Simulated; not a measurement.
# MgB2: single points about a listed cell

A set of self-consistent runs on MgB2 under further strains and shifts, swapped elements, to map its energy surface near the listed cell.

Computed with an electronic-structure code (DFT PBEsol, scalar-relativistic, plane waves, PAW, unless a step's input says otherwise).

3 further runs of the same task are left out: 1 that didn't finish, 2 set aside as unsound or not needed.

### Step 1. The starting structure

Symmetry: P6/mmm, No. 191, hexagonal system. Conventional cell: a = 3.085 Å, b = 3.085 Å, c = 3.523 Å, α = 90.00°, β = 90.00°, γ = 120.00°. Mg (site symmetry 6/mmm) has 12 B at 2.51 Å as nearest neighbours. B (site symmetry -6m2) is surrounded by 3 B at 1.78 Å and 6 Mg at 2.51 Å.

Structure file:

```
CELL_PARAMETERS angstrom
3.08500 0.00000 0.00000
-1.54250 2.67169 0.00000
0.00000 0.00000 3.52300
ATOMIC_POSITIONS crystal
Mg 0.00000 0.00000 0.00000
B 0.33333 0.66667 0.50000
B 0.66667 0.33333 0.50000
```

The structure comes from the Crystallography Open Database.

### Step 2. One element swapped, cell strained: Mg → Be, first probe

What differs from the listed cell: Be takes all sites of Mg, and lengths are scaled by 0.913 as a first guess of the size; strain xx, yy, zz, yz, xz, xy = +1.3, +1.3, +1.3, +0.0, +0.0, +0.0 %.

File input.yaml:

```yaml
crystal:
  lattice:
    - [2.8513906744, 0.0, 0.0]
    - [-1.4256953372, 2.4693767602, 0.0]
    - [0.0, 0.0, 3.2562227062]
  atoms:
    - { symbol: Be, position: [0.0, 0.0, 0.0] }
    - { symbol: B, position: [0.3333333333, 0.6666666667, 0.5] }
    - { symbol: B, position: [0.6666666667, 0.3333333333, 0.5] }
basis:
  ecutwfc: 420
kpoints:
  mp_grid: { grid: [9, 9, 6] }
hamiltonian:
  xc: pbesol
scf:
  occupations: { method: gaussian, width: 0.1 }
output:
  forces: true
  stress: true
  eigenvalues: true
```

On the command line:

```sh
> dft run input.yaml --threads 1 --pin off --max-ram 1331MiB --backend cpu --events-out ev --progress --plain --runs-dir out
```

The log of the run, shortened:

```text
[...]
SCF converged after 6 iterations
Free energy (F): -395.023018 eV
[...]
E sigma→0 (E₀):  -395.022066 eV
Entropy (-TS):   -0.001904 eV (-0.635 meV/atom)
Fermi energy:    8.507261 eV
[...]
--- Forces (eV/Å), atoms counted from 1 ---
  atom   1  Be    -0.00000000     0.00000000     0.00000000
  atom   2  B     -0.00000000    -0.00000000     0.00000000
  atom   3  B      0.00000000     0.00000000     0.00000000
[...]
--- Stress (GPa, compression-positive) ---
       13.507650       0.000000       0.000000
        0.000000      13.507650       0.000000
        0.000000       0.000000     -31.924024
  P = ⅓ Tr σ = -1.6362 GPa (-16.362 kbar)
--- Band table (eV; the first three rows and the last of 48) ---
  k-point 0: bands = ["-5.3131", "4.4642", "9.3195", "9.3195", "10.6053", "14.1279", "14.1279", "20.1684"]
[...]
```

It took 1.5 s on 1 thread of an Arm CPU, shared host; peak memory 0.3 GiB.

### Step 3. Substitution of an element, cell strained: Mg → Be

Edit input.yaml of step 2 so:

```diff
@@ -12,3 +12,3 @@
 kpoints:
-  mp_grid: { grid: [9, 9, 6] }
+  mp_grid: { grid: [18, 18, 14] }
 hamiltonian:
```

On the command line:

```sh
> dft run input.yaml --threads 1 --pin off --max-ram 1331MiB --backend cpu --events-out ev --progress --plain --runs-dir out
```

The log of the run, shortened:

```text
Warning: RAYON_NUM_THREADS=1 ignored (pool sized by the plan → 1); use --threads N
[...]
Pseudopotentials: kind: paw
Pseudopotential: Be, paw, valence charge 2, recommended cutoff 420 eV (normal), Be.paw
Pseudopotential: B, paw, valence charge 3, recommended cutoff 420 eV (normal), B.paw
Functional definition: PBEsol
[...]
Crystal: 3 atoms, lattice volume = 22.928 Å³
Basis set: ecut = 420 eV, 443 PW (Γ), exchange–correlation on 40×40×48 points (8 copies of the dense FFT grid, shifted against one another)
Bands: 8, of which v1, the nominal top of the filled ones, is band 4 counted from 1 (3 counted from 0)
Symmetry: 24 space group operations
Space group: P6/mmm (ITA 191), of the structure as read, at distance tolerance 2.8e-5 Å
k-points: 296 of 4536
[...]
SCF iter   1: F=—  HF=-395.005615 eV  |F-HF|=—  |Δ(HF+E_count)|=         —  Δρ=5.31e-3  dr2=7.50e-3  ethr=1.77e-3  ⟨swp⟩=5.3  Hψ=17734  notcnv=0
[...]
SCF iter   6: F=-395.003173 eV  HF=-395.003173 eV  |F-HF|=3.86e-10  |Δ(HF+E_count)|=  8.71e-10  Δρ=1.67e-6  dr2=7.62e-10  ethr=1.66e-10  ⟨swp⟩=2.3  Hψ=7606  notcnv=0
[...]
SCF converged after 6 iterations
Free energy (F): -395.003173 eV
[...]
E sigma→0 (E₀):  -395.001826 eV
Entropy (-TS):   -0.002693 eV (-0.898 meV/atom)
Fermi energy:    8.570402 eV
[...]
--- Forces (eV/Å), atoms counted from 1 ---
  atom   1  Be     0.00000000    -0.00000000     0.00000000
  atom   2  B     -0.00000000    -0.00000000     0.00000000
  atom   3  B      0.00000000     0.00000000     0.00000000
[...]
--- Stress (GPa, compression-positive) ---
       14.531683       0.000000       0.000000
        0.000000      14.531683       0.000000
        0.000000       0.000000     -33.132252
  P = ⅓ Tr σ = -1.3563 GPa (-13.563 kbar)
--- Band table (eV; the first three rows and the last of 296) ---
  k-point 0: bands = ["-5.3003", "4.4700", "9.3486", "9.3486", "10.6016", "14.1349", "14.1349", "20.1745"]
[...]
```

It took 6.2 s on 1 thread of an Arm CPU, shared host; peak memory 0.37 GiB.

### Step 4. Changed: basis.precision f64, occupations.method cold, occupations.width 0.15, eigensolver.kind davidson

Edit input.yaml of step 3 so:

```diff
@@ -11,2 +11,3 @@
   ecutwfc: 420
+  precision: f64
 kpoints:
@@ -16,6 +17,7 @@
 scf:
-  occupations: { method: gaussian, width: 0.1 }
+  occupations: { method: cold, width: 0.15 }
+  eigensolver: { kind: davidson }
 output:
   forces: true
+  eigenvalues: true
   stress: true
-  eigenvalues: true
```

On the command line:

```sh
> dft run input.yaml --threads 1 --pin off --max-ram 1331MiB --backend cpu --events-out ev --progress --plain --runs-dir out
```

The log of the run, shortened:

```text
Warning: RAYON_NUM_THREADS=1 ignored (pool sized by the plan → 1); use --threads N
[...]
Pseudopotentials: kind: paw
Pseudopotential: Be, paw, valence charge 2, recommended cutoff 420 eV (normal), Be.paw
Pseudopotential: B, paw, valence charge 3, recommended cutoff 420 eV (normal), B.paw
Functional definition: PBEsol
[...]
Crystal: 3 atoms, lattice volume = 22.928 Å³
Basis set: ecut = 420 eV, 443 PW (Γ), exchange–correlation on 40×40×48 points (8 copies of the dense FFT grid, shifted against one another)
Bands: 8, of which v1, the nominal top of the filled ones, is band 4 counted from 1 (3 counted from 0)
Symmetry: 24 space group operations
Space group: P6/mmm (ITA 191), of the structure as read, at distance tolerance 2.8e-5 Å
k-points: 296 of 4536
[...]
SCF iter   1: F=—  HF=-395.004513 eV  |F-HF|=—  |Δ(HF+E_count)|=         —  Δρ=5.42e-3  dr2=7.92e-3  ethr=1.77e-3  ⟨swp⟩=8.6  Hψ=13604  notcnv=5
[...]
SCF converged after 5 iterations
Stability not checked: this state was not tested for a lower state beside it, because cold or Methfessel-Paxton smearing, or corrected tetrahedra, fill the levels in a way that the test cannot read (fill_not_monotonic; see scf.lower_state_search)
Free energy (F): -395.002098 eV
[...]
E sigma→0 (E₀):  -395.002014 eV
Entropy (-TS):   -0.000253 eV (-0.084 meV/atom)
Fermi energy:    8.568791 eV
[...]
--- Forces (eV/Å), atoms counted from 1 ---
  atom   1  Be     0.00000000     0.00000000     0.00000000
  atom   2  B     -0.00000000    -0.00000000     0.00000000
  atom   3  B      0.00000000     0.00000000     0.00000000
[...]
--- Stress (GPa, compression-positive) ---
       14.494752       0.000000       0.000000
        0.000000      14.494752       0.000000
        0.000000       0.000000     -33.104100
  P = ⅓ Tr σ = -1.3715 GPa (-13.715 kbar)
--- Band table (eV; the first three rows and the last of 296) ---
  k-point 0: bands = ["-5.3009", "4.4697", "9.3472", "9.3472", "10.6018", "14.1346", "14.1346", "20.1742"]
[...]
```

Wall time 7.4 s (1 thread of an Arm CPU, shared host); peak memory 0.34 GiB.

| run | ending | energy change | pressure (GPa) | gap (eV) | force (eV/Å) | cycles | time |
| --- | --- | --- | --- | --- | --- | --- | --- |
| step 3 | converged | 0 | -1.4 | 0.00 | 0.00 | 6 | 6.2 s |
| variant | converged | -0.1 meV/atom (σ→0) | -1.4 | 0.00 | 0.00 | 5 | 7.4 s |

Changing the arithmetic precision, smearing and solver leaves the energy as it was (-0.1 meV/atom). Cost: 5 SCF cycles against 6.

### Step 5. A change within a subgroup

The change: strain xx, yy, zz, yz, xz, xy = +4.8, +2.8, -2.8, -6.0, +3.5, +1.7 %; atoms moved by 0.25 Å root mean square, at most 0.31 Å.

File input.yaml:

```yaml
crystal:
  lattice:
    - [3.2340062396, 0.0537098623, 0.1068644244]
    - [-1.5704890147, 2.7201756798, -0.2137335511]
    - [0.12203672, -0.21138, 3.42516629]
  atoms:
    - { symbol: Mg, position: [0.0, -0.0977172733, 0.0144339035] }
    - { symbol: B, position: [0.3908981978, 0.7443077356, 0.4927830482] }
    - { symbol: B, position: [0.6091018022, 0.3534095378, 0.4927830482] }
basis:
  ecutwfc: 420
kpoints:
  mp_grid: { grid: [14, 14, 12] }
hamiltonian:
  xc: pbesol
scf:
  occupations: { method: gaussian, width: 0.1 }
output:
  forces: true
  stress: true
  eigenvalues: true
```

On the command line:

```sh
> dft run input.yaml --threads 1 --pin off --max-ram 1331MiB --backend cpu --events-out ev --progress --plain --runs-dir out
```

The log of the run, shortened:

```text
Warning: crystal.lattice misses the space group found at crystal.symmetry.tolerance 1.0e-5 in a digit that the deck types, which is why this is a warning: making the lattice exact moves one of its numbers by a whole unit of that number's last typed decimal, or more. The operation that it [...]
Warning: RAYON_NUM_THREADS=1 ignored (pool sized by the plan → 1); use --threads N
[...]
Pseudopotentials: kind: paw
Pseudopotential: Mg, paw, valence charge 10, recommended cutoff 420 eV (normal), Mg.paw
Pseudopotential: B, paw, valence charge 3, recommended cutoff 420 eV (normal), B.paw
Functional definition: PBEsol
[...]
Crystal: 3 atoms, lattice volume = 30.273 Å³
Basis set: ecut = 420 eV, 603 PW (Γ), exchange–correlation on 48×48×48 points (8 copies of the dense FFT grid, shifted against one another)
Bands: 12, of which v1, the nominal top of the filled ones, is band 8 counted from 1 (7 counted from 0)
Symmetry: 2 space group operations
Space group: Cm (ITA 8), of the structure as read, at distance tolerance 3.1e-5 Å
k-points: 639 of 2352 (time reversal used)
[...]
SCF iter   1: F=—  HF=-2217.023832 eV  |F-HF|=—  |Δ(HF+E_count)|=         —  Δρ=4.35e-3  dr2=6.92e-3  ethr=1.77e-3  ⟨swp⟩=5.0  Hψ=41810  notcnv=0
[...]
SCF iter   6: F=-2217.021506 eV  HF=-2217.021506 eV  |F-HF|=1.52e-8  |Δ(HF+E_count)|=   5.18e-7  Δρ=8.48e-6  dr2=1.18e-8  ethr=6.25e-10  ⟨swp⟩=5.3  Hψ=35711  notcnv=0
[...]
SCF converged after 6 iterations
Free energy (F): -2217.021506 eV
[...]
E sigma→0 (E₀):  -2217.020273 eV
Entropy (-TS):   -0.002466 eV (-0.822 meV/atom)
Fermi energy:    8.844942 eV
[...]
--- Forces (eV/Å), atoms counted from 1 ---
  atom   1  Mg    -0.67735555     1.17321423     0.34077439
  atom   2  B     -0.30087961    -0.95584392    -0.17033505
  atom   3  B      0.97822492    -0.21735257    -0.17033507
[...]
--- Stress (GPa, compression-positive) ---
       -7.787188       1.198239      -2.591217
        1.198239      -9.170795       4.488120
       -2.591217       4.488121      18.138273
  P = ⅓ Tr σ = 0.3934 GPa (3.934 kbar)
--- Band table (eV; the first three rows and the last of 639) ---
  k-point 0: bands = ["-65.9942", "-32.9513", "-32.9291", "-32.9243", "-3.4906", "6.4024", "7.0803", "10.4235", "11.4258", "11.4436", "15.3389", "16.7826"]
[...]
```

It took 32 s on 1 thread of an Arm CPU, shared host; peak memory 0.58 GiB.

(Part 1 of 2 ends here.)
